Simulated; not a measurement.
# AlClH5NSi: one molecule under many settings, part 2 of 2

Gaussian basis; the settings change from run to run. Earlier steps stand in the parts before.

### Step 9. SPW92/def2-SVPD

Options: unrestricted orbitals, atoms shaken by 0.15 Å, a point charge of 1.00 e beside it.

Input file in.yaml:

```yaml
crystal:
  periodic: [false, false, false]
  atoms:
    - {symbol: Si, position_ang: [-0.218248, 0.894217, -1.117693]}
    - {symbol: N, position_ang: [-0.310743, -0.509706, -0.133229]}
    - {symbol: Al, position_ang: [0.273454, -0.982436, 1.811798]}
    - {symbol: Cl, position_ang: [1.102776, 0.890128, 2.596110]}
    - {symbol: H, position_ang: [0.620621, 0.465508, -2.380173]}
    - {symbol: H, position_ang: [-1.404340, 1.035885, -1.397509]}
    - {symbol: H, position_ang: [0.452340, 1.761289, -0.494901]}
    - {symbol: H, position_ang: [-0.604755, -1.210174, -0.674299]}
    - {symbol: H, position_ang: [0.022772, -2.243204, 2.079914]}
basis:
  gaussian: {orbitals: def2-SVPD, point_charges: [{charge: 1.00, position_ang: [3.925, -0.972, 0.413]}]}
magnetization: {spin_polarized: true, initial_magnetization: 0}
hamiltonian: {xc: {name: SPW92}}
```

Command:

```
$ dft run in.yaml --threads 2 --pin off --events-out ev --progress --plain --max-ram 4352MiB
```

Log:

```text
Functional definition: SPW92
  name "SPW92"
  cite "Dirac, Proc. Camb. Phil. Soc. 26, 376 (1930) doi:10.1017/S0305004100016108"
  cite "Slater, Phys. Rev. 81, 385 (1951) doi:10.1103/PhysRev.81.385"
  cite "Perdew & Wang, Phys. Rev. B 45, 13244 (1992) doi:10.1103/PhysRevB.45.13244"
  exchange = slater_x
  correlation = pw_c
1228 factors; their error is unknown
mean field evaluation 1: about -28433.1302 eV, gradient 5.1e1 eV
mean field evaluation 2: about -28322.9029 eV, gradient 1.2e2 eV
mean field evaluation 4: about -28443.4620 eV, gradient 1.5e1 eV
mean field evaluation 8: about -28444.8630 eV, gradient 6.9e-2 eV
mean field evaluation 16: about -28444.8127 eV, gradient 1.7e-5 eV
mean field -28444.81269515 eV, -1045.3275859603 hartree, gradient 1.7e-5 eV, S^2 0.000000; 0 other end points of the search recorded, 0 dependent functions left out
reference -28444.81274879 eV, -1045.3275879313 hartree; 28, 28 occupied and 107, 107 virtual orbitals, 1228 factors
Total energy: -28444.81274879 eV, -1045.3275879313 hartree
```

Wall time 2.2 s (2 threads of Arm Neoverse V1, shared host).

⟨S²⟩ 0.000.

### Step 10. RPBE/x2c-TZVPPall

This run has coordinates scaled by 1.12, a point charge of 1.00 e beside it, high accuracy, the search for lower states set to full.

Input file in.yaml:

```yaml
crystal:
  periodic: [false, false, false]
  atoms:
    - {symbol: Si, position_ang: [-0.178433, 0.873143, -1.320823]}
    - {symbol: N, position_ang: [-0.231699, -0.686860, -0.170111]}
    - {symbol: Al, position_ang: [0.310256, -0.961933, 1.717827]}
    - {symbol: Cl, position_ang: [1.200513, 0.846655, 2.913613]}
    - {symbol: H, position_ang: [0.765689, 0.604125, -2.669312]}
    - {symbol: H, position_ang: [-1.702232, 1.287305, -1.858115]}
    - {symbol: H, position_ang: [0.457787, 2.132592, -0.445844]}
    - {symbol: H, position_ang: [-0.651918, -1.613301, -0.673304]}
    - {symbol: H, position_ang: [0.129270, -2.533471, 2.486918]}
basis:
  gaussian: {orbitals: x2c-TZVPPall, point_charges: [{charge: 1.00, position_ang: [4.906, 0.914, 0.950]}]}
hamiltonian: {xc: {name: RPBE}}
accuracy: high
scf: {lower_state_search: full}
output: {forces: true}
```

Launched as before.

Log:

```text
Functional definition: RPBE
  name "RPBE"
  cite "Hammer, Hansen & Nørskov, Phys. Rev. B 59, 7413 (1999) doi:10.1103/PhysRevB.59.7413"
  cite "Perdew, Burke & Ernzerhof, Phys. Rev. Lett. 77, 3865 (1996) doi:10.1103/PhysRevLett.77.3865"
  parameter kappa = 0.804
  parameter beta = 0.06672455060314922
  exchange = rpbe_x(kappa = kappa, mu = beta*pi^2/3)
  correlation = pbe_c(beta = beta)
3834 factors; integrals over basis functions are off by at most 3.6e-8 eV
mean field evaluation 1: about -28626.3979 eV, gradient 7.3e1 eV
mean field evaluation 2: about -28626.3872 eV, gradient 7.3e1 eV
mean field evaluation 4: about -28632.9774 eV, gradient 3.7e1 eV
mean field evaluation 8: about -28637.3700 eV, gradient 5.8e-1 eV
mean field evaluation 16: about -28637.3700 eV, gradient 1.1e-3 eV
mean field -28637.37002903 eV, -1052.4039374604 hartree, gradient 9.0e-8 eV, S^2 0.000000; 0 other end points of the search recorded, 0 dependent functions left out
the calculation of the forces begins
reference -28637.37003370 eV, -1052.4039376318 hartree; 28, 28 occupied and 199, 199 virtual orbitals, 3834 factors
Total energy: -28637.37003370 eV, -1052.4039376318 hartree
Relativity: scalar
Atom 0 at    -0.178433     0.873143    -1.320823 Å, force    -0.290826    -0.500024     0.245277 eV/Å
Atom 1 at    -0.231699    -0.686860    -0.170111 Å, force    -0.114454    -0.640668    -0.279536 eV/Å
Atom 2 at     0.310256    -0.961933     1.717827 Å, force    -0.611487     0.146972    -1.033062 eV/Å
Atom 3 at     1.200513     0.846655     2.913613 Å, force    -0.458158    -1.489716    -1.141617 eV/Å
Atom 4 at     0.765689     0.604125    -2.669312 Å, force    -1.049184     0.266015     1.657944 eV/Å
Atom 5 at    -1.702232     1.287305    -1.858115 Å, force     1.879077    -0.546377     0.714936 eV/Å
Atom 6 at     0.457787     2.132592    -0.445844 Å, force    -0.701803    -1.588799    -0.967535 eV/Å
Atom 7 at    -0.651918    -1.613301    -0.673304 Å, force     1.227898     2.716196     1.436777 eV/Å
Atom 8 at     0.129270    -2.533471     2.486918 Å, force     0.252098     1.588245    -0.715440 eV/Å
Dipole moment:    -0.554416    -0.457356    -0.332572 e Å
```

Run time: 25 s. Hardware: 2 threads of Arm Neoverse V1, shared host; peak memory 1.1 GiB.

Largest force 3.309 eV/Å, dipole 3.80 D.

### Step 11. All runs side by side

```
              level  charge  multiplicity              geometry  functions  energy (eV)     time
    B97/aug-pcseg-2       0             1               relaxed        311   -28570.024  2.6 min
wB97X-V/aug-cc-pVDZ      -1             2                shaken        149   -28564.662     64 s
      HSE06/pcseg-2       1             2               relaxed        202   -28551.152     49 s
   PBE-QIDH/pcseg-2       0             1               relaxed        202   -28553.949      8 s
       PBE0/cc-pVDZ       0             3               relaxed         93   -28553.626     24 s
   B3LYP/def2-mTZVP       0             1                shaken        100   -28572.422    2.6 s
    CCSD/def2-TZVPD       0             1               relaxed        214   -28532.381     42 s
    SPW92/def2-SVPD       0             1  shaken, point charge        135   -28444.813    2.2 s
  RPBE/x2c-TZVPPall       0             1  scaled, point charge        227   -28637.370     25 s
```

### Step 12. Results

The summary covers parts 1 to 2.

```
                                         quantity                     value
                                             runs                         9
                                         quickest    SPW92/def2-SVPD, 2.2 s
                                          slowest  B97/aug-pcseg-2, 2.6 min
spread of total energies, same state and geometry                   37.6 eV
```

What this shows: B97/aug-pcseg-2 took 73 times as long as SPW92/def2-SVPD. The jobs differ in tasks and options as well as level. Total energies at one charge and spin differ by 38 eV between levels, so only differences within one level mean anything. At the PBE0-D4/def2-TZVP geometry and in the same state, runs without warnings or point charges leave forces up to 0.22 eV/Å (B97/aug-pcseg-2), against 17.2 eV/Å where the atoms were moved.
